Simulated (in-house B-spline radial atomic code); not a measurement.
# No⁵³⁺: binding energies from hole states

Aim: the cost of two holes at once in No⁵³⁺, against the sum of the two single holes.

The numbers are computed with in-house B-spline radial atomic code version 1 (Dirac-Hartree-Fock, average of configuration, Fermi nucleus, basis-set limit), except any that are marked as measured or tabulated.

**1. The system**

```
element       : nobelium (Z = 102)
charge        : +53
electrons     : 49
configuration : [Kr] 4d10 4f3
Hamiltonian   : Dirac-Coulomb
nucleus       : Fermi, rms radius 5.899 fm
```

The outer shells:

[Kr] 4d10 4f3
```
[Kr] core
4d [↑↓][↑↓][↑↓][↑↓][↑↓]
4f [↑ ][↑ ][↑ ][  ][  ][  ][  ]
```

The boxes draw the filling by Hund's rule, which heavy ions in jj coupling don't follow; these runs average over all states of the configuration.

Settings, as recorded:

```ini
Z = 102
electrons = 49.0
configuration = [Kr] 4d10 4f3
hamiltonian = dirac
method = hf
spin_polarised = False
nucleus = fermi
rms_radius = 5.8989240695087215
mass_number = 259
atomic_mass = 259.100998364
speed_of_light = 137.035999084
```

This reference run was done before. Its total energy is -34784.243395 hartree, and its levels are (the highest eight at most):

```
orbital  occupation  energy (eV)  <r> (bohr)
  3d5/2           6     -7372.93      0.1225
  4s1/2           2     -4483.44      0.2581
  4p1/2           2     -4279.21      0.2536
  4p3/2           4     -3787.61      0.2848
  4d3/2           4     -3472.05      0.2737
  4d5/2           6     -3380.39      0.2823
  4f5/2     1.28571     -3022.83      0.2552
  4f7/2     1.71429     -2995.17      0.2589
```

Single holes known from earlier runs (ΔSCF): 1s 152938.6 eV, 2p1/2 31081.6 eV, 2p3/2 24596.4 eV, 3s 10330.0 eV, 3d5/2 7359.90 eV.

**2. The 2p3/2 and 3d5/2 holes**

In configurations, a minus sign after the shell means j = l − 1/2 and a plus sign j = l + 1/2; the count of electrons follows.

Settings: those of step 1 with these lines changed.

```diff
@@ -1,4 +1,4 @@
 Z = 102
-electrons = 49.0
-configuration = [Kr] 4d10 4f3
+electrons = 47.0
+configuration = 1s2 2s2 2p-2 2p+3 3s2 3p6 3d-4 3d+5 4s2 4p6 4d10 4f3
 hamiltonian = dirac
```

Main fields of the result record, rounded:

```text
{
  "status": "converged",
  "iterations": 8,
  "energy [hartree]": {"total": -33602.2428299, "kinetic": 44745.646363, "nuclear": -84734.9884882, "coulomb": 6798.48081123, "exact_exchange": -411.381515841},
  "breit [hartree]": {"gaunt": 56.20963, "retardation": -5.556067, "frequency_dependence": -1.312501},
  "qed [hartree]": {"self_energy": 53.6023, "uehling": -16.03335, "wichmann_kroll": 0.9474049},
  "recoil [hartree]": 0.04148172,
  "total_with_corrections [hartree]": -33514.3439307,
  "orbitals [hartree, bohr; first row names the columns]": [
    ["name", "occ", "eps", "<r>"],
    ["1s1/2", 2.0, -5652.3355, 0.011616],
    ["2s1/2", 2.0, -1201.1705, 0.047672],
    ["2p1/2", 2.0, -1168.7218, 0.037947],
    ["2p3/2", 3.0, -928.02013, 0.049681],
    ["3s1/2", 2.0, -393.92471, 0.1234],
    ["3p1/2", 2.0, -378.81058, 0.11491],
    ["3p3/2", 4.0, -319.08821, 0.13457],
    ["3d3/2", 4.0, -296.51966, 0.11494],
    ["3d5/2", 5.0, -284.86739, 0.12123],
    ["4s1/2", 2.0, -173.01663, 0.25414],
    ["4p1/2", 2.0, -165.75855, 0.24904],
    ["4p3/2", 4.0, -146.84968, 0.27956],
    ["4d3/2", 4.0, -135.64904, 0.26719],
    ["4d5/2", 6.0, -131.94503, 0.27532],
    ["4f5/2", 1.2857, -119.09254, 0.24751],
    ["4f7/2", 1.7143, -117.86482, 0.25156]
  ],
  "sum_r [bohr^k]": {"-1": 831.0881, "1": 8.019078, "2": 2.01947},
  "energy_minus_base [hartree]": 1182.00057,
  "energy_minus_base_with_corrections [hartree]": 1178.54695
}
```

It took 0.64 s on 1 thread, shared host.

energy_minus_base is the energy less that of the reference run.

Radial density 4πr²n(r) and radial functions P(r) = rR(r):

```
r (bohr)      4πr²n    2p3/2   3d5/2   4f7/2
 0.00100      41.03   0.0307  0.0001  0.0000
 0.00144      61.52   0.0591  0.0003  0.0000
 0.00207      88.24   0.1123  0.0008  0.0000
 0.00297      119.3   0.2097  0.0021  0.0000
 0.00427      149.1   0.3857  0.0057  0.0000
 0.00613      167.2   0.6879  0.0154  0.0001
 0.00881      164.7   1.1809  0.0406  0.0005
  0.0127      146.7   1.9218  0.1036  0.0019
  0.0182      141.6   2.8617  0.2472  0.0069
  0.0261      167.3   3.8023  0.5489  0.0238
  0.0375      183.9   4.2935  1.1030  0.0762
  0.0539      157.1   3.8401  1.9177  0.2209
  0.0774      166.6   2.4779  2.7225  0.5549
   0.111      180.3   1.0205  2.9296  1.1520
   0.160      105.5   0.2213  2.1417  1.8703
   0.230      107.6   0.0194  0.9260  2.1446
   0.330      69.59  -0.0021  0.2022  1.5473
   0.474      8.765  -0.0012  0.0195  0.5840
   0.681     0.1300  -0.0001  0.0009  0.0862
   0.978  0.0001073   0.0000  0.0000  0.0033
```

Clear maxima of the radial density (full grid of the record): 0.0073, 0.037, 0.093, 0.23 bohr.

**3. The 3s and 3d5/2 holes**

Settings: those of step 2 with these lines changed.

```diff
@@ -2,3 +2,3 @@
 electrons = 47.0
-configuration = 1s2 2s2 2p-2 2p+3 3s2 3p6 3d-4 3d+5 4s2 4p6 4d10 4f3
+configuration = 1s2 2s2 2p6 3s1 3p6 3d-4 3d+5 4s2 4p6 4d10 4f3
 hamiltonian = dirac
```

From the record:

```text
{
  "status": "converged",
  "iterations": 8,
  "energy [hartree]": {"total": -34128.1510314, "kinetic": 45082.0066413, "nuclear": -85711.981251, "coulomb": 6924.80681945, "exact_exchange": -422.983241118},
  "breit [hartree]": {"gaunt": 59.03867, "retardation": -6.037028, "frequency_dependence": -1.67076},
  "qed [hartree]": {"self_energy": 53.10348, "uehling": -15.74984, "wichmann_kroll": 0.9322596},
  "recoil [hartree]": 0.04010464,
  "total_with_corrections [hartree]": -34038.4941478,
  "orbitals [hartree, bohr; first row names the columns]": [
    ["name", "occ", "eps", "<r>"],
    ["1s1/2", 2.0, -5640.694, 0.011619],
    ["2s1/2", 2.0, -1194.5845, 0.04781],
    ["2p1/2", 2.0, -1159.9581, 0.038065],
    ["2p3/2", 4.0, -920.63207, 0.049669],
    ["3s1/2", 1.0, -392.41596, 0.12412],
    ["3p1/2", 2.0, -376.09314, 0.11546],
    ["3p3/2", 4.0, -317.15224, 0.13532],
    ["3d3/2", 4.0, -294.40523, 0.1157],
    ["3d5/2", 5.0, -283.20703, 0.12188],
    ["4s1/2", 2.0, -172.45317, 0.25464],
    ["4p1/2", 2.0, -165.2168, 0.24984],
    ["4p3/2", 4.0, -146.44272, 0.28031],
    ["4d3/2", 4.0, -135.19635, 0.26816],
    ["4d5/2", 6.0, -131.59695, 0.27611],
    ["4f5/2", 1.2857, -119.01918, 0.24799],
    ["4f7/2", 1.7143, -117.80776, 0.25198]
  ],
  "sum_r [bohr^k]": {"-1": 840.6595, "1": 7.972489, "2": 2.017672},
  "energy_minus_base [hartree]": 656.092364,
  "energy_minus_base_with_corrections [hartree]": 654.396734
}
```

Run time: 0.61 s. Hardware: 1 thread, shared host.

**4. The 2p1/2 and 3s holes**

Settings: those of step 3 with these lines changed.

```diff
@@ -2,3 +2,3 @@
 electrons = 47.0
-configuration = 1s2 2s2 2p6 3s1 3p6 3d-4 3d+5 4s2 4p6 4d10 4f3
+configuration = 1s2 2s2 2p-1 2p+4 3s1 3p6 3d10 4s2 4p6 4d10 4f3
 hamiltonian = dirac
```

From the record:

```text
{
  "status": "converged",
  "iterations": 8,
  "energy [hartree]": {"total": -33254.2158237, "kinetic": 43430.48733, "nuclear": -83036.6129069, "coulomb": 6753.91519337, "exact_exchange": -402.005440162},
  "breit [hartree]": {"gaunt": 53.29923, "retardation": -5.521902, "frequency_dependence": -1.714424},
  "qed [hartree]": {"self_energy": 52.57218, "uehling": -15.55075, "wichmann_kroll": 0.9174993},
  "recoil [hartree]": 0.04261846,
  "total_with_corrections [hartree]": -33170.1713652,
  "orbitals [hartree, bohr; first row names the columns]": [
    ["name", "occ", "eps", "<r>"],
    ["1s1/2", 2.0, -5662.5287, 0.011609],
    ["2s1/2", 2.0, -1203.2576, 0.047639],
    ["2p1/2", 1.0, -1173.1228, 0.038028],
    ["2p3/2", 4.0, -929.95791, 0.049407],
    ["3s1/2", 1.0, -394.61828, 0.12357],
    ["3p1/2", 2.0, -378.1977, 0.11478],
    ["3p3/2", 4.0, -319.30197, 0.13456],
    ["3d3/2", 4.0, -296.13347, 0.11499],
    ["3d5/2", 6.0, -284.95251, 0.12054],
    ["4s1/2", 2.0, -172.99535, 0.25388],
    ["4p1/2", 2.0, -165.7406, 0.24902],
    ["4p3/2", 4.0, -146.97976, 0.27931],
    ["4d3/2", 4.0, -135.59175, 0.26728],
    ["4d5/2", 6.0, -132.06142, 0.27557],
    ["4f5/2", 1.2857, -119.0376, 0.24767],
    ["4f7/2", 1.7143, -117.91139, 0.25142]
  ],
  "sum_r [bohr^k]": {"-1": 814.4274, "1": 8.023751, "2": 2.018094},
  "energy_minus_base [hartree]": 1530.02757,
  "energy_minus_base_with_corrections [hartree]": 1522.71952
}
```

Run time: 0.62 s. Hardware: 1 thread, shared host.

**5. The 1s and 2p3/2 holes**

Settings: those of step 4 with these lines changed.

```diff
@@ -2,3 +2,3 @@
 electrons = 47.0
-configuration = 1s2 2s2 2p-1 2p+4 3s1 3p6 3d10 4s2 4p6 4d10 4f3
+configuration = 1s1 2s2 2p-2 2p+3 3s2 3p6 3d10 4s2 4p6 4d10 4f3
 hamiltonian = dirac
```

From the record:

```text
{
  "status": "converged",
  "iterations": 8,
  "energy [hartree]": {"total": -28238.9394438, "kinetic": 36716.0899166, "nuclear": -71102.820582, "coulomb": 6482.70353315, "exact_exchange": -334.912311508},
  "breit [hartree]": {"gaunt": 28.91274, "retardation": -3.779147, "frequency_dependence": -0.729489},
  "qed [hartree]": {"self_energy": 34.18638, "uehling": -9.956178, "wichmann_kroll": 0.5875507},
  "recoil [hartree]": 0.03762215,
  "total_with_corrections [hartree]": -28189.6799696,
  "orbitals [hartree, bohr; first row names the columns]": [
    ["name", "occ", "eps", "<r>"],
    ["1s1/2", 1.0, -5722.0658, 0.011596],
    ["2s1/2", 2.0, -1216.4205, 0.047279],
    ["2p1/2", 2.0, -1190.838, 0.037434],
    ["2p3/2", 3.0, -941.53385, 0.049215],
    ["3s1/2", 2.0, -397.31939, 0.12252],
    ["3p1/2", 2.0, -383.32273, 0.11371],
    ["3p3/2", 4.0, -322.02122, 0.13351],
    ["3d3/2", 4.0, -298.59321, 0.11401],
    ["3d5/2", 6.0, -286.60823, 0.11984],
    ["4s1/2", 2.0, -173.91906, 0.25288],
    ["4p1/2", 2.0, -166.96823, 0.24727],
    ["4p3/2", 4.0, -147.62766, 0.27811],
    ["4d3/2", 4.0, -136.15476, 0.26604],
    ["4d5/2", 6.0, -132.41445, 0.27472],
    ["4f5/2", 1.2857, -119.04703, 0.24732],
    ["4f7/2", 1.7143, -117.90411, 0.25115]
  ],
  "sum_r [bohr^k]": {"-1": 697.3064, "1": 8.083983, "2": 2.016567},
  "energy_minus_base [hartree]": 6545.30395,
  "energy_minus_base_with_corrections [hartree]": 6503.21091
}
```

It took 0.61 s on 1 thread, shared host.

**6. The 1s and 1s holes**

Settings: those of step 5 with these lines changed.

```diff
@@ -2,3 +2,3 @@
 electrons = 47.0
-configuration = 1s1 2s2 2p-2 2p+3 3s2 3p6 3d10 4s2 4p6 4d10 4f3
+configuration = 2s2 2p6 3s2 3p6 3d10 4s2 4p6 4d10 4f3
 hamiltonian = dirac
```

From the record:

```text
{
  "status": "converged",
  "iterations": 8,
  "energy [hartree]": {"total": -23465.8474592, "kinetic": 29250.8365323, "nuclear": -58783.1782762, "coulomb": 6423.09202125, "exact_exchange": -356.597736492},
  "breit [hartree]": {"gaunt": 20.33182, "retardation": -2.046729, "frequency_dependence": -0.1230386},
  "qed [hartree]": {"self_energy": 14.81818, "uehling": -3.750497, "wichmann_kroll": 0.2211601},
  "recoil [hartree]": 0.03453762,
  "total_with_corrections [hartree]": -23436.3620275,
  "orbitals [hartree, bohr; first row names the columns]": [
    ["name", "occ", "eps", "<r>"],
    ["2s1/2", 2.0, -1225.2961, 0.047039],
    ["2p1/2", 2.0, -1204.0888, 0.037058],
    ["2p3/2", 4.0, -947.4932, 0.048752],
    ["3s1/2", 2.0, -398.90789, 0.12209],
    ["3p1/2", 2.0, -385.71287, 0.11305],
    ["3p3/2", 4.0, -323.3355, 0.13315],
    ["3d3/2", 4.0, -298.84074, 0.1138],
    ["3d5/2", 6.0, -286.91263, 0.1196],
    ["4s1/2", 2.0, -174.39486, 0.25222],
    ["4p1/2", 2.0, -167.66744, 0.24627],
    ["4p3/2", 4.0, -148.02436, 0.2774],
    ["4d3/2", 4.0, -136.24222, 0.26578],
    ["4d5/2", 6.0, -132.51106, 0.27445],
    ["4f5/2", 1.2857, -118.96039, 0.24748],
    ["4f7/2", 1.7143, -117.82284, 0.2513]
  ],
  "sum_r [bohr^k]": {"-1": 576.3893, "1": 8.104251, "2": 2.012254},
  "energy_minus_base [hartree]": 11318.3959,
  "energy_minus_base_with_corrections [hartree]": 11256.5289
}
```

Wall time 0.6 s (1 thread, shared host).

**7. What the holes cost**

| two holes | ΔSCF (eV) | less the two single holes (eV) |
| --- | --- | --- |
| 2p3/2 and 3d5/2 | 32163.9 | 207.59 |
| 3s and 3d5/2 | 17853.2 | 163.31 |
| 2p1/2 and 3s | 41634.2 | 222.56 |
| 1s and 2p3/2 | 178106.8 | 571.81 |
| 1s and 1s | 307989.2 | 2112.05 |

What this shows: Two holes cost more than the sum of each, because the second electron leaves a more charged ion. The excess runs from 163.3 eV (3s and 3d5/2) to 2112.0 eV (1s and 1s); it tends to be largest where both holes are compact. Values are for the free ion, measured from the vacuum level.
